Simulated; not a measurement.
# CO2 on P (001), part 3 of 4

Aim: for P, find where and how strongly CO2 adsorbs.

DFT PBE+D3(BJ), scalar-relativistic, plane waves, PAW.

## (4) Changing settings: structure, symmetry.detect false, occupations.method cold, occupations.width 0.15, spin_polarized true

Input file input.yaml:

```yaml
crystal:
  lattice:
    - [6.64504867, 0.0, 0.0]
    - [-1.6612621675, 5.095760436, 0.0]
    - [0.0, 0.0, 25.691074458]
  atoms:
    - { symbol: P, position: [0.4468098271, 0.7872393084, 0.3308542044], spin: 0.2 }
    - { symbol: P, position: [0.9468098271, 0.7872393084, 0.3308542044], spin: 0.2 }
    - { symbol: P, position: [0.1968098271, 0.7872393084, 0.3886257406], spin: 0.2 }
    - { symbol: P, position: [0.6968098271, 0.7872393084, 0.3886257406], spin: 0.2 }
    - { symbol: P, position: [0.3031901729, 0.2127606916, 0.4119497154], spin: 0.2 }
    - { symbol: P, position: [0.8031901729, 0.2127606916, 0.4119497154], spin: 0.2 }
    - { symbol: P, position: [0.0351705964, 0.1400434331, 0.4711490162], spin: 0.2 }
    - { symbol: P, position: [0.5349765318, 0.1403143126, 0.4709988067], spin: 0.2 }
    - { symbol: P, position: [0.4171118218, 0.6634214681, 0.465067358], spin: 0.2 }
    - { symbol: P, position: [0.9158776167, 0.6608757009, 0.4646051767], spin: 0.2 }
    - { symbol: P, position: [0.1330612593, 0.5305312027, 0.5174726237], spin: 0.2 }
    - { symbol: P, position: [0.6338222552, 0.5307605596, 0.5176167608], spin: 0.2 }
    - { symbol: O, position: [0.4932085132, -0.0266431692, 0.606079175], spin: 0.2 }
    - { symbol: C, position: [0.4435378752, -0.2220958852, 0.6301166613], spin: 0.2 }
    - { symbol: O, position: [0.394270046, -0.4160921957, 0.6544327981], spin: 0.2 }
  symmetry: { detect: false }
basis:
  ecutwfc: 420
kpoints:
  mp_grid: { grid: [5, 6, 1] }
hamiltonian:
  xc: pbe
  dispersion: d3bj
scf:
  occupations: { method: cold, width: 0.15 }
output:
  forces: true
  eigenvalues: true
efield:
  axis: 3
  dipole_correction: true
  ramp_width: 0.04
magnetization:
  spin_polarized: true
```

The run is started by

```
$ dft run input.yaml --threads 2 --pin off --max-ram 5120MiB --backend cpu --events-out ev --progress --plain --runs-dir out
```

Standard output:

```text
Warning: RAYON_NUM_THREADS=2 ignored (pool sized by the plan → 2); use --threads N
[... 10 set-up lines as earlier in the session ...]
Crystal: 15 atoms, lattice volume = 869.940 Å³
Basis set: ecut = 420 eV, 16931 PW (Γ), exchange–correlation on 90×72×360 points (8 copies of the dense FFT grid, shifted against one another)
Bands: 55, of which v1, the nominal top of the filled ones, is band 38 counted from 1 (37 counted from 0)
[... 1 set-up line as earlier in the session ...]
k-points: 16 of 30 (time reversal used)
[... 7 set-up lines as earlier in the session ...]
Starting moments: Σ|m| = 3 μB on 15 of 15 sites
[... 2 set-up lines as earlier in the session ...]
SCF iter   1: F=—  HF=-10455.497193 eV  |F-HF|=—  |Δ(HF+E_count)|=         —  Δρ=1.90e-2 (↑1.49e-2 ↓1.90e-2)  dr2=1.18e1  dr2_m=1.66e-1  M=0.297 μB ∫|m|=0.337 μB  β_m=0.30  ethr=3.10e-3  p=0.000 e·Å  D=7.72e-7 V/Å  ΔV_dip=-0.00 eV  dr2_dipole=1.01e0  V_vac-E_F(+/−)=5.62/5.62 eV  ⟨swp⟩=11.8  Hψ=11699  notcnv=0
efield: sawtooth ramp at fractional position 0.9726 (placed from the atoms, in the widest stretch of the axis that holds none; the zero of the levels goes with the place), width 0.0400; the density the first Hamiltonian is built on has a dipole p = 0.000 e·Å; the dipole correction subtracts the counter field D = 7.72e-7 V/Å, which shifts the + side's vacuum level by -0.00 eV against the − side's; the planar-averaged density in the ramp window peaks in size at 7.5e-7 e/Å³
preconditioner: auto → LDOS  [metal: Δε(μ)=0.032 eV  Ē_g=9.529 eV  σ=0.150 eV  W_gap=0.14  n_scr=86 (ndim 8)  ℏωp=10.7 eV  f_vac=0.616  D(μ)=3.71/eV (n_scr^D=6)]
spin=Collinear: LDOS preconditioning applied to the charge; magnetization (m = ρ↑ − ρ↓) channel mixes plain (no charge-response kernel on spin).
SCF iter   2: F=—  HF=-10453.687417 eV  |F-HF|=—  |Δ(HF+E_count)|=    1.81e0  S|Δr|=    0.00e0  Δρ=9.65e-3 (↑8.40e-3 ↓9.65e-3)  dr2=2.92e0  dr2_m=8.40e-2  M=0.279 μB ∫|m|=0.308 μB  β_m=0.30  ethr=3.10e-3  p=0.088 e·Å  D=1.83e-2 V/Å  ΔV_dip=-0.47 eV  dr2_dipole=3.08e-1  V_vac-E_F(+/−)=5.10/5.57 eV  ⟨swp⟩=2.1  Hψ=3454  notcnv=0  defer=270  κ⁻¹=1.0e0(r=1)
SCF iter   3: F=—  HF=-10453.376617 eV  |F-HF|=—  |Δ(HF+E_count)|=   3.11e-1  S|Δr|=    0.00e0  Δρ=5.35e-3 (↑4.93e-3 ↓5.35e-3)  dr2=7.32e-1  dr2_m=4.25e-2  M=0.273 μB ∫|m|=0.294 μB  β_m=0.30  ethr=3.10e-3  p=0.138 e·Å  D=2.88e-2 V/Å  ΔV_dip=-0.74 eV  dr2_dipole=6.35e-2  V_vac-E_F(+/−)=4.75/5.49 eV  ⟨swp⟩=1.7  Hψ=2056  notcnv=0  defer=264  κ⁻¹=1.2e-1(r=2)
SCF iter   4: F=—  HF=-10453.323305 eV  |F-HF|=—  |Δ(HF+E_count)|=   5.33e-2  S|Δr|=    0.00e0  Δρ=2.43e-3 (↑2.43e-3 ↓1.76e-3)  dr2=4.09e-2  dr2_m=2.11e-2  M=0.284 μB ∫|m|=0.301 μB  β_m=0.30  ethr=9.64e-4  p=0.169 e·Å  D=3.51e-2 V/Å  ΔV_dip=-0.90 eV  dr2_dipole=7.19e-5  V_vac-E_F(+/−)=4.49/5.39 eV  ⟨swp⟩=2.3  Hψ=2598  notcnv=0  defer=264  κ⁻¹=3.4e-3(r=3)
SCF iter   5: F=—  HF=-10453.330112 eV  |F-HF|=—  |Δ(HF+E_count)|=   6.81e-3  S|Δr|=    0.00e0  Δρ=1.36e-3 (↑1.17e-3 ↓1.36e-3)  dr2=1.02e-2  dr2_m=1.13e-2  M=0.242 μB ∫|m|=0.255 μB  β_m=0.30  ethr=5.38e-5  p=0.157 e·Å  D=3.27e-2 V/Å  ΔV_dip=-0.84 eV  dr2_dipole=9.31e-4  V_vac-E_F(+/−)=4.53/5.37 eV  ⟨swp⟩=2.0  Hψ=2664  notcnv=0  defer=264  κ⁻¹=5.9e-4(r=4)
SCF iter   6: F=—  HF=-10453.335207 eV  |F-HF|=—  |Δ(HF+E_count)|=   5.09e-3  S|Δr|=    0.00e0  Δρ=8.99e-4 (↑8.96e-4 ↓8.99e-4)  dr2=1.50e-3  dr2_m=6.04e-3  M=0.214 μB ∫|m|=0.224 μB  β_m=0.30  ethr=1.34e-5  p=0.159 e·Å  D=3.31e-2 V/Å  ΔV_dip=-0.85 eV  dr2_dipole=3.92e-5  V_vac-E_F(+/−)=4.51/5.36 eV  ⟨swp⟩=2.0  Hψ=2306  notcnv=0  defer=266  κ⁻¹=6.1e-5(r=5)
SCF iter   7: F=—  HF=-10453.338470 eV  |F-HF|=—  |Δ(HF+E_count)|=   3.26e-3  S|Δr|=    0.00e0  Δρ=6.60e-4 (↑6.42e-4 ↓6.60e-4)  dr2=4.37e-4  dr2_m=3.28e-3  M=0.188 μB ∫|m|=0.197 μB  β_m=0.45  ethr=1.97e-6  p=0.158 e·Å  D=3.30e-2 V/Å  ΔV_dip=-0.85 eV  dr2_dipole=9.16e-6  V_vac-E_F(+/−)=4.51/5.35 eV  ⟨swp⟩=2.2  Hψ=2442  notcnv=0  defer=266
Mixer restart at iter 7: flushing history
spin-set hold released at iteration 7 (site moments contracting): the magnetisation degrees of freedom join the quasi-Newton model from the next iteration; the mixer history was flushed
SCF iter   8: F=—  HF=-10453.340561 eV  |F-HF|=—  |Δ(HF+E_count)|=   2.09e-3  S|Δr|=    0.00e0  Δρ=4.09e-4 (↑3.97e-4 ↓4.09e-4)  dr2=3.01e-4  dr2_m=1.24e-3  M=0.155 μB ∫|m|=0.164 μB  β_m=0.55  ethr=5.75e-7  p=0.158 e·Å  D=3.28e-2 V/Å  ΔV_dip=-0.84 eV  dr2_dipole=2.05e-5  V_vac-E_F(+/−)=4.51/5.35 eV  ⟨swp⟩=2.1  Hψ=2306  notcnv=0  defer=266
density mixer auto → msr1: a metal under ldos (density of states about μ 0.61 of a free-electron gas's, 86 screened modes)
SCF iter   9: F=—  HF=-10453.342192 eV  |F-HF|=—  |Δ(HF+E_count)|=   1.63e-3  S|Δr|=    0.00e0  Δρ=1.55e-4 (↑1.43e-4 ↓1.55e-4)  dr2=6.77e-4  dr2_m=4.45e-5  M=0.093 μB ∫|m|=0.103 μB  β_m=0.44  ethr=3.96e-7  p=0.158 e·Å  D=3.30e-2 V/Å  ΔV_dip=-0.85 eV  dr2_dipole=1.83e-6  V_vac-E_F(+/−)=4.50/5.35 eV  ⟨swp⟩=3.0  Hψ=2885  notcnv=0  defer=266
SCF iter  10: F=—  HF=-10453.342123 eV  |F-HF|=—  |Δ(HF+E_count)|=   6.88e-5  S|Δr|=    0.00e0  Δρ=8.56e-5 (↑6.43e-5 ↓8.56e-5)  dr2=8.95e-5  dr2_m=3.81e-5  M=0.085 μB ∫|m|=0.095 μB  β_m=0.68  ethr=3.96e-7  p=0.157 e·Å  D=3.26e-2 V/Å  ΔV_dip=-0.84 eV  dr2_dipole=1.27e-5  V_vac-E_F(+/−)=4.51/5.35 eV  ⟨swp⟩=3.0  Hψ=2365  notcnv=0  defer=266
SCF iter  11: F=—  HF=-10453.342259 eV  |F-HF|=—  |Δ(HF+E_count)|=   1.35e-4  S|Δr|=    0.00e0  Δρ=4.54e-5 (↑3.43e-5 ↓4.54e-5)  dr2=1.46e-5  dr2_m=1.21e-5  M=0.059 μB ∫|m|=0.066 μB  β_m=0.84  ethr=1.18e-7  p=0.157 e·Å  D=3.26e-2 V/Å  ΔV_dip=-0.84 eV  dr2_dipole=2.48e-6  V_vac-E_F(+/−)=4.51/5.35 eV  ⟨swp⟩=2.3  Hψ=2713  notcnv=0  defer=266
SCF iter  12: F=—  HF=-10453.342326 eV  |F-HF|=—  |Δ(HF+E_count)|=   6.71e-5  S|Δr|=    0.00e0  Δρ=3.11e-5 (↑3.11e-5 ↓2.95e-5)  dr2=7.21e-6  dr2_m=5.27e-6  M=0.038 μB ∫|m|=0.043 μB  β_m=0.92  ethr=1.91e-8  p=0.157 e·Å  D=3.27e-2 V/Å  ΔV_dip=-0.84 eV  dr2_dipole=1.33e-8  V_vac-E_F(+/−)=4.51/5.35 eV  ⟨swp⟩=3.2  Hψ=3466  notcnv=0  defer=266
SCF iter  13: F=—  HF=-10453.342354 eV  |F-HF|=—  |Δ(HF+E_count)|=   2.87e-5  S|Δr|=    0.00e0  Δρ=3.17e-5 (↑3.11e-5 ↓3.17e-5)  dr2=1.94e-5  dr2_m=2.85e-6  M=0.027 μB ∫|m|=0.031 μB  β_m=0.77  ethr=9.48e-9  p=0.157 e·Å  D=3.27e-2 V/Å  ΔV_dip=-0.84 eV  dr2_dipole=6.38e-8  V_vac-E_F(+/−)=4.51/5.35 eV  ⟨swp⟩=3.0  Hψ=3625  notcnv=0  defer=266
SCF iter  14: F=—  HF=-10453.342363 eV  |F-HF|=—  |Δ(HF+E_count)|=   8.75e-6  S|Δr|=    0.00e0  Δρ=1.61e-5 (↑1.61e-5 ↓1.49e-5)  dr2=1.55e-6  dr2_m=1.49e-6  M=0.020 μB ∫|m|=0.023 μB  β_m=0.87  ethr=9.48e-9  p=0.157 e·Å  D=3.27e-2 V/Å  ΔV_dip=-0.84 eV  dr2_dipole=4.58e-9  V_vac-E_F(+/−)=4.51/5.35 eV  ⟨swp⟩=2.1  Hψ=2737  notcnv=0  defer=266
SCF iter  15: F=—  HF=-10453.342374 eV  |F-HF|=—  |Δ(HF+E_count)|=   1.12e-5  S|Δr|=    0.00e0  Δρ=8.85e-6 (↑8.85e-6 ↓7.02e-6)  dr2=9.87e-7  dr2_m=3.72e-7  M=0.010 μB ∫|m|=0.011 μB  β_m=0.75  ethr=2.04e-9  p=0.157 e·Å  D=3.27e-2 V/Å  ΔV_dip=-0.84 eV  dr2_dipole=1.82e-8  V_vac-E_F(+/−)=4.51/5.35 eV  ⟨swp⟩=3.3  Hψ=3755  notcnv=0  defer=266
SCF iter  16: F=—  HF=-10453.342378 eV  |F-HF|=—  |Δ(HF+E_count)|=   3.23e-6  S|Δr|=    0.00e0  Δρ=2.89e-6 (↑2.89e-6 ↓1.74e-6)  dr2=2.46e-7  dr2_m=3.36e-8  M=0.003 μB ∫|m|=0.003 μB  β_m=0.80  ethr=1.30e-9  p=0.157 e·Å  D=3.27e-2 V/Å  ΔV_dip=-0.84 eV  dr2_dipole=4.42e-8  V_vac-E_F(+/−)=4.51/5.35 eV  ⟨swp⟩=3.0  Hψ=3628  notcnv=0  defer=266
SCF iter  17: F=—  HF=-10453.342378 eV  |F-HF|=—  |Δ(HF+E_count)|=   2.86e-7  S|Δr|=    0.00e0  Δρ=1.11e-6 (↑1.06e-6 ↓1.11e-6)  dr2=9.82e-9  dr2_m=8.38e-9  M=0.001 μB ∫|m|=0.001 μB  β_m=0.90  ethr=1.32e-10  p=0.157 e·Å  D=3.27e-2 V/Å  ΔV_dip=-0.84 eV  dr2_dipole=3.36e-10  V_vac-E_F(+/−)=4.51/5.35 eV  ⟨swp⟩=19.2  Hψ=12342  notcnv=0
SCF iter  18: F=—  HF=-10453.342378 eV  |F-HF|=—  |Δ(HF+E_count)|=   6.06e-8  S|Δr|=    0.00e0  Δρ=1.00e-6 (↑1.00e-6 ↓9.96e-7)  dr2=3.05e-8  dr2_m=2.38e-9  M=0.000 μB ∫|m|=0.001 μB  β_m=0.90  ethr=1.29e-11  p=0.157 e·Å  D=3.27e-2 V/Å  ΔV_dip=-0.84 eV  dr2_dipole=6.08e-11  V_vac-E_F(+/−)=4.51/5.35 eV  ⟨swp⟩=5.8  Hψ=6030  notcnv=0
SCF iter  19: F=—  HF=-10453.342378 eV  |F-HF|=—  |Δ(HF+E_count)|=   8.00e-9  S|Δr|=    0.00e0  Δρ=8.43e-7 (↑8.43e-7 ↓8.41e-7)  dr2=1.87e-8  dr2_m=1.70e-9  M=0.000 μB ∫|m|=0.001 μB  β_m=0.71  ethr=1.29e-11  p=0.157 e·Å  D=3.27e-2 V/Å  ΔV_dip=-0.84 eV  dr2_dipole=7.58e-10  V_vac-E_F(+/−)=4.51/5.35 eV  ⟨swp⟩=4.0  Hψ=5028  notcnv=0
SCF iter  20: F=—  HF=-10453.342378 eV  |F-HF|=—  |Δ(HF+E_count)|=  8.93e-10  S|Δr|=    0.00e0  Δρ=4.26e-7 (↑4.26e-7 ↓4.26e-7)  dr2=1.00e-9  dr2_m=1.37e-9  M=0.000 μB ∫|m|=0.001 μB  β_m=0.81  ethr=1.29e-11  p=0.157 e·Å  D=3.27e-2 V/Å  ΔV_dip=-0.84 eV  dr2_dipole=1.79e-11  V_vac-E_F(+/−)=4.51/5.35 eV  ⟨swp⟩=3.8  Hψ=4633  notcnv=0
SCF iter  21: F=—  HF=-10453.342378 eV  |F-HF|=—  |Δ(HF+E_count)|=   6.23e-9  S|Δr|=    0.00e0  Δρ=3.37e-7 (↑3.34e-7 ↓3.37e-7)  dr2=1.16e-10  dr2_m=8.81e-10  M=-0.000 μB ∫|m|=0.001 μB  β_m=0.90  ethr=1.32e-12  p=0.157 e·Å  D=3.27e-2 V/Å  ΔV_dip=-0.84 eV  dr2_dipole=5.52e-14  V_vac-E_F(+/−)=4.51/5.35 eV  ⟨swp⟩=4.0  Hψ=4190  notcnv=0
SCF iter  22: F=—  HF=-10453.342378 eV  |F-HF|=—  |Δ(HF+E_count)|=   6.21e-9  S|Δr|=    0.00e0  Δρ=2.30e-7 (↑2.29e-7 ↓2.30e-7)  dr2=3.68e-10  dr2_m=3.80e-10  M=-0.000 μB ∫|m|=0.000 μB  β_m=0.95  ethr=1.00e-12  p=0.157 e·Å  D=3.27e-2 V/Å  ΔV_dip=-0.84 eV  dr2_dipole=2.90e-13  V_vac-E_F(+/−)=4.51/5.35 eV  ⟨swp⟩=4.0  Hψ=4281  notcnv=0
SCF iter  23: F=-10453.342378 eV  HF=-10453.342378 eV  |F-HF|=2.36e-11  |Δ(HF+E_count)|=   4.59e-9  S|Δr|=    0.00e0  Δρ=7.87e-8 (↑7.87e-8 ↓6.98e-8)  dr2=1.55e-10  dr2_m=3.01e-11  M=-0.000 μB ∫|m|=0.000 μB  ethr=1.00e-12  p=0.157 e·Å  D=3.27e-2 V/Å  ΔV_dip=-0.84 eV  dr2_dipole=9.28e-12  V_vac-E_F(+/−)=4.51/5.35 eV  ⟨swp⟩=4.0  Hψ=4770  notcnv=0
SCF 1 converged in 23 iterations: F = -10453.342378 eV  dr2 = 1.55e-10
WARN: the starting moments were not kept: the SCF closed with an absolute magnetisation of 1.0e-4 μB, where they sum to 3 μB in size (15 sites). That is at most 0.1 of that sum. Measured as dr2_m measures the in/out step, that magnetisation stands 7.3e-10 eV from none, at or under the dr2_threshold of 1.0e-7 eV: it is no larger than a step whose dr2_m would equal this threshold. The system may hold no moment; this SCF shows only that its start led to no more than that. To try another start: raise the starting moments (crystal.atoms[].spin, magnetization.per_species, magnetization.initial_magnetization, or on a non-collinear deck that types none of these the spinor_matrix: blocks that start its atoms; where the total moment is fixed, keep their sum and leave initial_magnetization as it is; typed ones take the place of any that the run laid by itself, positive ones on a crystal's lanthanoids without a Hubbard term where scf.initial_density.shell_occupations: [] is typed) or, if the notice of its spin-set hold's release reads "site moments contracting" or "site moments show no strong build", lengthen the hold (scf.mixing.spin_hold: { on: { confirm: 4 } }). Each may lead to a state that holds a moment. A second SCF, from the converged charge density, with the starting moments and any scf.initial_density.shell_occupations laid on it anew, would have followed, and was not run: the deck does not ask for one (magnetization.retry_lost_moments is false, the default). To let it run, set magnetization.retry_lost_moments: true and run the deck again, where that key's refused combinations let it; where memory then withholds it, that run's warning says so.
this state was not tested for a lower state beside it, because cold or Methfessel-Paxton smearing, or corrected tetrahedra, fill the levels in a way that the test cannot read (fill_not_monotonic; see scf.lower_state_search)
SCF converged after 23 iterations
Magnetization: -0.0000 μB (38.0000 up, 38.0000 down)
Absolute magnetization: 0.0001 μB (∫|ρ↑−ρ↓|, with the PAW one-centre terms)
Spin contamination: 0.0000 ħ² per cell (⟨S²⟩ above its minimum at these occupations)
Per-site moments (μB) at R_I (Å): [(1.533918683464314e-5, 0.9189292541559495), (-1.4027147729674181e-5, 0.9189292541559495), (-6.146083807478739e-7, 0.9189292541559495), (-4.56023514124605e-8, 0.9189292541559495), (4.902003469045364e-7, 0.9279715109119213), (8.722737636776825e-8, 0.9279715109119213), (-1.374384721263659e-6, 0.9412497043508143), (2.9492060742292215e-7, 0.9402122423580139), (-1.320486633081716e-6, 0.9257543358861264), (-2.256427249385468e-8, 0.9261193904410991), (-1.0504036212088436e-6, 0.9261193904410991), (5.048324665484376e-7, 0.9257543358861264), (8.273221659821174e-8, 0.4834126844668721), (-2.0687364360714214e-8, 0.4823841620359584), (5.3777683628812857e-8, 0.4823841620359584)]
Free energy (F): -10453.342378 eV
Harris-Foulkes:  -10453.342378 eV  (|F-HF|=2.36e-11)
Internal energy: -10453.340581 eV  (E = F + TS)
E sigma→0 (E₀):  -10453.341779 eV
Entropy (-TS):   -0.001797 eV (-0.120 meV/atom)
Fermi energy:    -1.309763 eV
Step filling:    the computed levels leave a gap of 0.0455 eV = 0.3 smearing widths at the electron count; against every level under it full and every level over it empty, smearing changes F+E_penalty+E_count by +3.571 meV and its σ→0 estimate by +4.170 meV
Dipole field:    D = 0.032675 V/Å  (p = 0.157090 e·Å, saw-weighted, corrected)
Work function:   Φ+ = 4.5110 eV   Φ− = 5.3504 eV
Levels:          The Fermi level and band energies are counted from a zero that moves with the ramp; work functions are not
--- Per-component energies (eV) ---
  E_band       = -667.288160
  E_kinetic    = 1273.268373
  E_local      = -31545.452127  (includes V_loc(G=0)·N_el)
  E_nonlocal   = 529.955590
  E_hartree    = 15103.948890
  E_xc         = -925.075650
  E_vxc        = -965.672014  (∫ρ·V_xc dr)
  E_paw        = -7247.146623  (= ΣΔE_a)
  E_vpaw       = -168.561470  (= ΣTr[D̂ρ^β])
  E_aug_tail   = 0.004927  (compensation charges beyond the density's cutoff)
  E_efield     = 0.002566  (sawtooth field / dipole correction)
  E_vefield    = 1.271484  (∫n·V_field dr)
  E_ewald      = 12360.724670
  E_disp       = -3.571198  (pairwise vdW)
  E_smearing   = -0.001797  (= −TS)
  E_closure    = 0.000000  (closes the sum)
  Σ components = -10453.342378   (vs F -10453.342378, Δ=0.00e0)
--- Forces (eV/Å), atoms counted from 1 ---
  atom   1  P      0.02037060    -0.09421106     0.80892377
  atom   2  P      0.00372905    -0.09195311     0.80698878
  atom   3  P     -0.01960948    -0.21007637    -1.32181613
  atom   4  P     -0.01329416    -0.25404449    -1.34292972
  atom   5  P     -0.00965828     0.29849968     0.50101267
  atom   6  P      0.01934451     0.35995069     0.52234323
  atom   7  P     -0.00119569    -0.00302643     0.01112406
  atom   8  P     -0.00119076    -0.00122638     0.01328562
  atom   9  P      0.00081355     0.00464587     0.00015405
  atom  10  P      0.00226444     0.00498482     0.00012020
  atom  11  P     -0.00071957    -0.00383718     0.00168369
  atom  12  P     -0.00107799    -0.00661471    -0.00106049
  atom  13  O      0.00356813    -0.00152416    -0.00085073
  atom  14  C     -0.00016852     0.00370644     0.00506379
  atom  15  O     -0.00317611    -0.00527666    -0.00403522
  max |Σ_I F_I| component: 7.58e-6 eV/Å
--- Band table (eV; the first three rows and the last of 32) ---
  k-point 0 ↑: bands = ["-25.9172", "-24.9251", "-17.2168", "-14.9151", "-14.2153", "-14.0680", "-13.5925", "-12.7913", "-11.5358", "-11.2448", "-10.9366", "-10.7106", "-10.6507", "-9.6244", "-9.5445", "-9.4945", "-9.4357", "-8.6362", "-7.6736", "-7.5848", "-7.0226", "-6.2611", "-6.0082", "-5.9333", "-5.8698", "-5.2357", "-5.2138", "-4.7449", "-4.5884", "-4.2813", "-4.0129", "-3.8601", "-3.8053", "-3.2030", "-3.1932", "-2.3140", "-1.6987", "-1.2974", "-1.1129", "-1.1102", "-0.2240", "0.6598", "0.7880", "0.8051", "0.9787", "1.3454", "1.3735", "1.6601", "1.8351", "1.9331", "2.1252", "2.4858", "2.6406", "2.7017", "2.8181"]
  k-point 1 ↑: bands = ["-25.9164", "-24.9262", "-17.0895", "-15.0114", "-14.3603", "-13.8248", "-13.7850", "-13.0320", "-11.4584", "-11.2019", "-11.1351", "-10.7000", "-10.6272", "-9.5840", "-9.5155", "-9.4818", "-9.4209", "-8.3129", "-7.4945", "-7.3816", "-7.1332", "-6.5920", "-5.9196", "-5.8917", "-5.5789", "-5.3887", "-5.2684", "-5.1245", "-4.3761", "-4.1590", "-4.1445", "-3.6589", "-3.4619", "-3.1881", "-3.0389", "-2.4029", "-1.8331", "-1.4455", "-1.2422", "-0.7715", "-0.0445", "0.6880", "0.7073", "0.7775", "0.9795", "1.1641", "1.3116", "1.3628", "1.7226", "1.8774", "2.0238", "2.2559", "2.4111", "2.6813", "2.7474"]
  k-point 2 ↑: bands = ["-25.9147", "-24.9282", "-16.7181", "-15.4567", "-14.3595", "-14.0507", "-13.7866", "-13.0323", "-11.4580", "-11.3750", "-11.2019", "-10.6800", "-10.6272", "-9.8170", "-9.5386", "-9.4871", "-9.4788", "-7.4883", "-7.1395", "-7.1135", "-6.7354", "-6.5935", "-5.9087", "-5.8762", "-5.5918", "-5.5740", "-5.4249", "-5.3862", "-4.3768", "-3.8146", "-3.8047", "-3.6622", "-3.1039", "-3.0495", "-3.0328", "-2.6080", "-1.9171", "-1.8318", "-1.2483", "-1.1853", "-0.0458", "0.1947", "0.7744", "0.8351", "0.8419", "1.1630", "1.2062", "1.3192", "1.7250", "1.7894", "2.1852", "2.3855", "2.4381", "2.6782", "2.7265"]
  k-point 15 ↓: bands = ["-25.9164", "-24.9262", "-16.7214", "-15.7129", "-14.4879", "-14.3733", "-13.1592", "-13.0600", "-11.8889", "-10.8713", "-10.6950", "-9.9851", "-9.7837", "-9.5342", "-9.4907", "-9.4650", "-8.8634", "-8.7539", "-7.8458", "-7.8059", "-7.1891", "-6.7237", "-5.9984", "-5.9371", "-5.8985", "-5.8819", "-5.5415", "-5.3976", "-4.8980", "-4.8804", "-4.2642", "-4.1550", "-3.2855", "-3.2138", "-2.7519", "-2.5322", "-1.8535", "-1.4892", "-1.1586", "-0.0852", "-0.0008", "0.7020", "0.8614", "1.0873", "1.1913", "1.6780", "1.7369", "2.0724", "2.4313", "2.4843", "2.6410", "2.6556", "2.7495", "2.8927", "3.4432"]
```

Run time: 3.2 min. Hardware: 2 threads of Arm Neoverse V1, shared host; peak memory 1.8 GiB.

```
    run     ending        energy change  gap (eV)  force (eV/Å)  cycles     time
 step 3  converged                    0      0.00          1.35       -   40 min
variant  converged  +0.1 meV/atom (σ→0)      0.00          1.37      23  3.2 min
```


[end of part 3 of 4]
